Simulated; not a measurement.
# ZrB (Fm-3m): equation of state

Aim: energy against volume of ZrB in PBEsol, for its equilibrium volume and stiffness.

Everything below comes from runs of the program. Logs are shortened: lines on timing, memory, paths and dates and some standing lists are left out, and cuts for length are marked.

## (1) The structure

Symmetry: Fm-3m, No. 225, cubic system. Conventional cell: a = 4.650 Å, b = 4.650 Å, c = 4.650 Å, α = 90.00°, β = 90.00°, γ = 90.00°. Zr (site symmetry m-3m) has 6 B at 2.33 Å as nearest neighbours. B (site symmetry m-3m) is surrounded by 6 Zr at 2.33 Å.

## (2) Single point, PBEsol, 11.81 Å³/atom (volume scaled by 0.94)

The input, input.yaml:

```yaml
crystal:
  lattice:
    - [0.0, 2.2775377028, 2.2775377028]
    - [2.2775377028, 0.0, 2.2775377028]
    - [2.2775377028, 2.2775377028, 0.0]
  atoms:
    - { symbol: Zr, position: [0.0, 0.0, 0.0] }
    - { symbol: B, position: [0.5, 0.5, 0.5] }
hamiltonian:
  xc: pbesol
  pseudopotentials: { kind: paw }
kpoints:
  mp_grid: { grid: [10, 10, 10] }
scf:
  occupations: { method: fermi_dirac, width: 0.05 }
output:
  forces: true
  stress: true
  eigenvalues: true
```

Potentials or basis: built-in PAW.

On the command line:

```sh
$ dft run input.yaml --threads 2 --pin off --max-ram 5632MiB --backend cpu --events-out ev --progress --plain --runs-dir out
```

Standard output:

```text
Warning: RAYON_NUM_THREADS=2 ignored (pool sized by the plan → 2); use --threads N
Engine: dft, aarch64-unknown-linux-gnu
Pseudopotentials: kind: paw
Pseudopotential: Zr, paw, valence charge 12, recommended cutoff 420 eV (normal), Zr.paw
Pseudopotential: B, paw, valence charge 3, recommended cutoff 420 eV (normal), B.paw
Functional definition: PBEsol
  exchange = pbesol_x
  correlation = pbesol_c
Crystal: 2 atoms, lattice volume = 23.628 Å³
Basis set: ecut = 420 eV, 459 PW (Γ), exchange–correlation on 48×48×48 points (8 copies of the dense FFT grid, shifted against one another)
Bands: 12, of which v1, the nominal top of the filled ones, is band 8 counted from 1 (7 counted from 0)
Symmetry: 48 space group operations
Space group: Fm-3m (ITA 225), of the structure as read, at distance tolerance 2.9e-5 Å
k-points: 47 of 1000
Non-local potential: Zr, projectors of the file, l = 0: 3, l = 1: 2, l = 2: 2, l = 3: 2
Non-local potential: B, projectors of the file, l = 0: 2, l = 1: 2, l = 2: 1
PAW form: soft (Blöchl's): semilocal exchange-correlation on the pseudo side does not see the compensation charge
PAW frozen core: Zr, regenerated for the run's functional, and the local potential with it (the file was generated under x = pbe(κ = 0.804, μ = 0.2195149727645171), c = pbe(β = 0.06672455060314922))
PAW frozen core: B, regenerated for the run's functional, and the local potential with it (the file was generated under x = pbe(κ = 0.804, μ = 0.2195149727645171), c = pbe(β = 0.06672455060314922))
PAW one-centre angular grid: Zr, 590 points (default); XC on 64 Gauss nodes
PAW one-centre angular grid: B, 110 points (default); XC on 64 Gauss nodes
Initial density: superposition of atomic densities (neutral atoms: chi_scale 0, normalization atom), corrected by the library's trained network
Initial wavefunctions: pseudopotential atomic-orbital guess
Functional: x = pbesol(κ = 0.804, μ = 0.12345679012345678), c = pbesol(β = 0.046)
SCF iter   1: F=—  HF=-4281.462434 eV  |F-HF|=—  |Δ(HF+E_count)|=         —  Δρ=8.35e-3  dr2=1.83e-2  ethr=1.77e-3  ⟨swp⟩=5.2  Hψ=2858  notcnv=0
preconditioner: auto → none  [metal: Δε(μ)=0.080 eV  Ē_g=18.570 eV  σ=0.050 eV  W_gap=0.36  n_scr=8 (ndim 8)  ℏωp=27.5 eV  f_vac=0.000  D(μ)=0.69/eV (n_scr^D=0)  sad-step TF]
SCF iter   2: F=—  HF=-4281.457909 eV  |F-HF|=—  |Δ(HF+E_count)|=   4.53e-3  Δρ=4.54e-3  dr2=5.10e-3  ethr=1.22e-4  ⟨swp⟩=1.4  Hψ=958  notcnv=0  defer=5
SCF iter   3: F=—  HF=-4281.456256 eV  |F-HF|=—  |Δ(HF+E_count)|=   1.65e-3  Δρ=8.25e-4  dr2=2.23e-4  ethr=3.40e-5  ⟨swp⟩=2.4  Hψ=707  notcnv=0  defer=5
SCF iter   4: F=—  HF=-4281.456188 eV  |F-HF|=—  |Δ(HF+E_count)|=   6.75e-5  Δρ=1.53e-4  dr2=4.68e-6  ethr=1.49e-6  ⟨swp⟩=2.2  Hψ=745  notcnv=0  defer=5
SCF iter   5: F=—  HF=-4281.456187 eV  |F-HF|=—  |Δ(HF+E_count)|=   1.65e-6  Δρ=2.49e-5  dr2=1.08e-7  ethr=3.12e-8  ⟨swp⟩=2.4  Hψ=793  notcnv=0  defer=5
SCF iter   6: F=-4281.456187 eV  HF=-4281.456187 eV  |F-HF|=1.41e-10  |Δ(HF+E_count)|=   3.29e-8  Δρ=2.26e-6  dr2=4.43e-10  ethr=6.67e-10  ⟨swp⟩=4.9  Hψ=1989  notcnv=0
SCF 1 converged in 6 iterations: F = -4281.456187 eV  dr2 = 4.43e-10
SCF converged after 6 iterations
Free energy (F): -4281.456187 eV
Harris-Foulkes:  -4281.456187 eV  (|F-HF|=1.41e-10)
Internal energy: -4281.449261 eV  (E = F + TS)
E sigma→0 (E₀):  -4281.452724 eV
Entropy (-TS):   -0.006925 eV (-3.463 meV/atom)
Fermi energy:    15.464384 eV
--- Per-component energies (eV) ---
  E_band       = -25.735620
  E_kinetic    = 392.552228
  E_local      = -532.497329  (includes V_loc(G=0)·N_el)
  E_nonlocal   = 94.878658
  E_hartree    = 169.273210
  E_xc         = -196.864581
  E_vxc        = -234.254654  (∫ρ·V_xc dr)
  E_paw        = -2976.179281  (= ΣΔE_a)
  E_vpaw       = -84.960775  (= ΣTr[D̂ρ^β])
  E_aug_tail   = 0.000020  (compensation charges beyond the density's cutoff)
  E_ewald      = -1232.792618
  E_core_change = 0.180431  (= ΣΔE_core)
  E_smearing   = -0.006925  (= −TS)
  E_closure    = 0.000000  (closes the sum)
  Σ components = -4281.456187   (vs F -4281.456187, Δ=0.00e0)
--- Forces (eV/Å), atoms counted from 1 ---
  atom   1  Zr    -0.00000000    -0.00000000    -0.00000000
  atom   2  B      0.00000000    -0.00000000    -0.00000000
  max |Σ_I F_I| component: 3.29e-31 eV/Å
--- Stress (GPa, compression-positive) ---
       47.947452       0.000000      -0.000000
       -0.000000      47.947452       0.000000
       -0.000000      -0.000000      47.947452
  P = ⅓ Tr σ = 47.9475 GPa (479.475 kbar)
--- Band table (eV; the first three rows and the last of 47) ---
  k-point 0: bands = ["-30.9340", "-8.6504", "-8.6504", "-8.6504", "7.0810", "17.4116", "17.4116", "17.4116", "19.3854", "19.3854", "19.4617", "19.4617"]
  k-point 1: bands = ["-30.9189", "-8.7749", "-8.6615", "-8.6615", "7.3792", "16.6220", "17.1234", "17.1234", "18.1626", "18.1626", "19.8563", "21.5522"]
  k-point 2: bands = ["-30.8792", "-9.0889", "-8.6903", "-8.6903", "8.1871", "15.2589", "15.8543", "15.8543", "18.7021", "18.7021", "20.3590", "23.9576"]
  k-point 46: bands = ["-30.7190", "-9.5042", "-9.3004", "-9.0788", "9.8104", "14.3735", "14.7664", "14.7826", "20.1660", "21.7401", "22.9223", "24.2538"]
```

Wall time 0.65 s (2 threads of Arm Neoverse V2, shared host); peak memory 0.28 GiB.

What came out:

* Free energy: -4281.4562 eV
* Pressure: 47.9 GPa
* Band gap on the k mesh: none (metal or under the smearing width)

Caveat: the PAW data sets come from PBE, with cores solved anew for the run's functional, which leaves a small shift of forces and pressure.

## (3) Single point, PBEsol, 12.07 Å³/atom (volume scaled by 0.96)

Edit input.yaml of step 2 so:

```diff
@@ -2,5 +2,5 @@
   lattice:
-    - [0.0, 2.2775377028, 2.2775377028]
-    - [2.2775377028, 0.0, 2.2775377028]
-    - [2.2775377028, 2.2775377028, 0.0]
+    - [0.0, 2.2935772291, 2.2935772291]
+    - [2.2935772291, 0.0, 2.2935772291]
+    - [2.2935772291, 2.2935772291, 0.0]
   atoms:
```

Potentials or basis: built-in PAW.

On the command line:

```sh
$ dft run input.yaml --threads 2 --pin off --max-ram 5632MiB --backend cpu --events-out ev --progress --plain --runs-dir out
```

It took 0.65 s on 2 threads of Arm Neoverse V2, shared host; peak memory 0.28 GiB.

Results (log left out):

```
Free energy            : -4281.5959 eV
Pressure               : 41.2 GPa
Band gap on the k mesh : none (metal or under the smearing width)
```

Caveat: the PAW data sets come from PBE, with cores solved anew for the run's functional, which leaves a small shift of forces and pressure.

## (4) Single point, PBEsol, 12.32 Å³/atom (volume scaled by 0.98)

Edit input.yaml of step 3 so:

```diff
@@ -2,5 +2,5 @@
   lattice:
-    - [0.0, 2.2935772291, 2.2935772291]
-    - [2.2935772291, 0.0, 2.2935772291]
-    - [2.2935772291, 2.2935772291, 0.0]
+    - [0.0, 2.309395503, 2.309395503]
+    - [2.309395503, 0.0, 2.309395503]
+    - [2.309395503, 2.309395503, 0.0]
   atoms:
```

On the command line:

```sh
$ dft run input.yaml --threads 2 --pin off --max-ram 5632MiB --backend cpu --events-out ev --progress --plain --runs-dir out
```

Run time: 0.67 s. Hardware: 2 threads of Arm Neoverse V2, shared host; peak memory 0.28 GiB.

Results (log left out):

| Quantity | Value |
| --- | --- |
| Free energy | -4281.7151 eV |
| Pressure | 34.9 GPa |
| Band gap on the k mesh | none (metal or under the smearing width) |

Caveat: the PAW data sets come from PBE, with cores solved anew for the run's functional, which leaves a small shift of forces and pressure.

## (5) Single point, PBEsol, 12.57 Å³/atom

Edit input.yaml of step 4 so:

```diff
@@ -2,5 +2,5 @@
   lattice:
-    - [0.0, 2.309395503, 2.309395503]
-    - [2.309395503, 0.0, 2.309395503]
-    - [2.309395503, 2.309395503, 0.0]
+    - [0.0, 2.325, 2.325]
+    - [2.325, 0.0, 2.325]
+    - [2.325, 2.325, 0.0]
   atoms:
```

On the command line:

```sh
$ dft run input.yaml --threads 2 --pin off --max-ram 5632MiB --backend cpu --events-out ev --progress --plain --runs-dir out
```

It took 0.66 s on 2 threads of Arm Neoverse V2, shared host; peak memory 0.28 GiB.

It converged, with:

| Item | Value |
| --- | --- |
| Free energy | -4281.8156 eV |
| Pressure | 29.2 GPa |
| Band gap on the k mesh | none (metal or under the smearing width) |

Caveat: the PAW data sets come from PBE, with cores solved anew for the run's functional, which leaves a small shift of forces and pressure.

## (6) Single point, PBEsol, 12.82 Å³/atom (volume scaled by 1.02)

Edit input.yaml of step 5 so:

```diff
@@ -2,5 +2,5 @@
   lattice:
-    - [0.0, 2.325, 2.325]
-    - [2.325, 0.0, 2.325]
-    - [2.325, 2.325, 0.0]
+    - [0.0, 2.3403977997, 2.3403977997]
+    - [2.3403977997, 0.0, 2.3403977997]
+    - [2.3403977997, 2.3403977997, 0.0]
   atoms:
```

Potentials or basis: built-in PAW.

On the command line:

```sh
$ dft run input.yaml --threads 2 --pin off --max-ram 5632MiB --backend cpu --events-out ev --progress --plain --runs-dir out
```

Wall time 0.65 s (2 threads of Arm Neoverse V2, shared host); peak memory 0.28 GiB.

It converged, with:

- Free energy: -4281.8988 eV
- Pressure: 23.9 GPa
- Band gap on the k mesh: none (metal or under the smearing width)

Caveat: the PAW data sets come from PBE, with cores solved anew for the run's functional, which leaves a small shift of forces and pressure.

## (7) Single point, PBEsol, 13.07 Å³/atom (volume scaled by 1.04)

Edit input.yaml of step 6 so:

```diff
@@ -2,5 +2,5 @@
   lattice:
-    - [0.0, 2.3403977997, 2.3403977997]
-    - [2.3403977997, 0.0, 2.3403977997]
-    - [2.3403977997, 2.3403977997, 0.0]
+    - [0.0, 2.3555956139, 2.3555956139]
+    - [2.3555956139, 0.0, 2.3555956139]
+    - [2.3555956139, 2.3555956139, 0.0]
   atoms:
```

On the command line:

```sh
$ dft run input.yaml --threads 2 --pin off --max-ram 5632MiB --backend cpu --events-out ev --progress --plain --runs-dir out
```

Run time: 0.65 s. Hardware: 2 threads of Arm Neoverse V2, shared host; peak memory 0.28 GiB.

It converged, with:

| Item | Value |
| --- | --- |
| Free energy | -4281.9662 eV |
| Pressure | 19.1 GPa |
| Band gap on the k mesh | none (metal or under the smearing width) |

Caveat: the PAW data sets come from PBE, with cores solved anew for the run's functional, which leaves a small shift of forces and pressure.

## (8) Single point, PBEsol, 13.32 Å³/atom (volume scaled by 1.06)

Edit input.yaml of step 7 so:

```diff
@@ -2,5 +2,5 @@
   lattice:
-    - [0.0, 2.3555956139, 2.3555956139]
-    - [2.3555956139, 0.0, 2.3555956139]
-    - [2.3555956139, 2.3555956139, 0.0]
+    - [0.0, 2.3705998121, 2.3705998121]
+    - [2.3705998121, 0.0, 2.3705998121]
+    - [2.3705998121, 2.3705998121, 0.0]
   atoms:
@@ -19 +19,5 @@
   eigenvalues: true
+  write_density: true
+  write_potential: true
+  elf: true
+  volumetric_format: npy
```

On the command line:

```sh
$ dft run input.yaml --threads 2 --pin off --max-ram 5632MiB --backend cpu --events-out ev --progress --plain --runs-dir out
```

It took 0.8 s on 2 threads of Arm Neoverse V2, shared host; peak memory 0.29 GiB.

It converged, with:

* Free energy: -4282.0191 eV
* Pressure: 14.7 GPa
* Band gap on the k mesh: none (metal or under the smearing width)

Caveat: the PAW data sets come from PBE, with cores solved anew for the run's functional, which leaves a small shift of forces and pressure.

## (9) Equation of state, PBEsol

Potentials or basis: built-in PAW.

No new run: the results of the series are fitted here.

What came out:

```
Equilibrium volume : 14.35 Å³/atom (rough: see the caveat)
Bulk modulus       : 172 GPa (rough)
```

Energy against volume, from the lowest point:
```
volume (Å³/atom)  energy (meV/atom)
          11.814             281.46
          12.065             211.61
          12.317             151.99
          12.568             101.77
          12.819              60.17
          13.071              26.47
          13.322               0.00
```

Caveat: the minimum lies near or beyond the end of the volumes run.
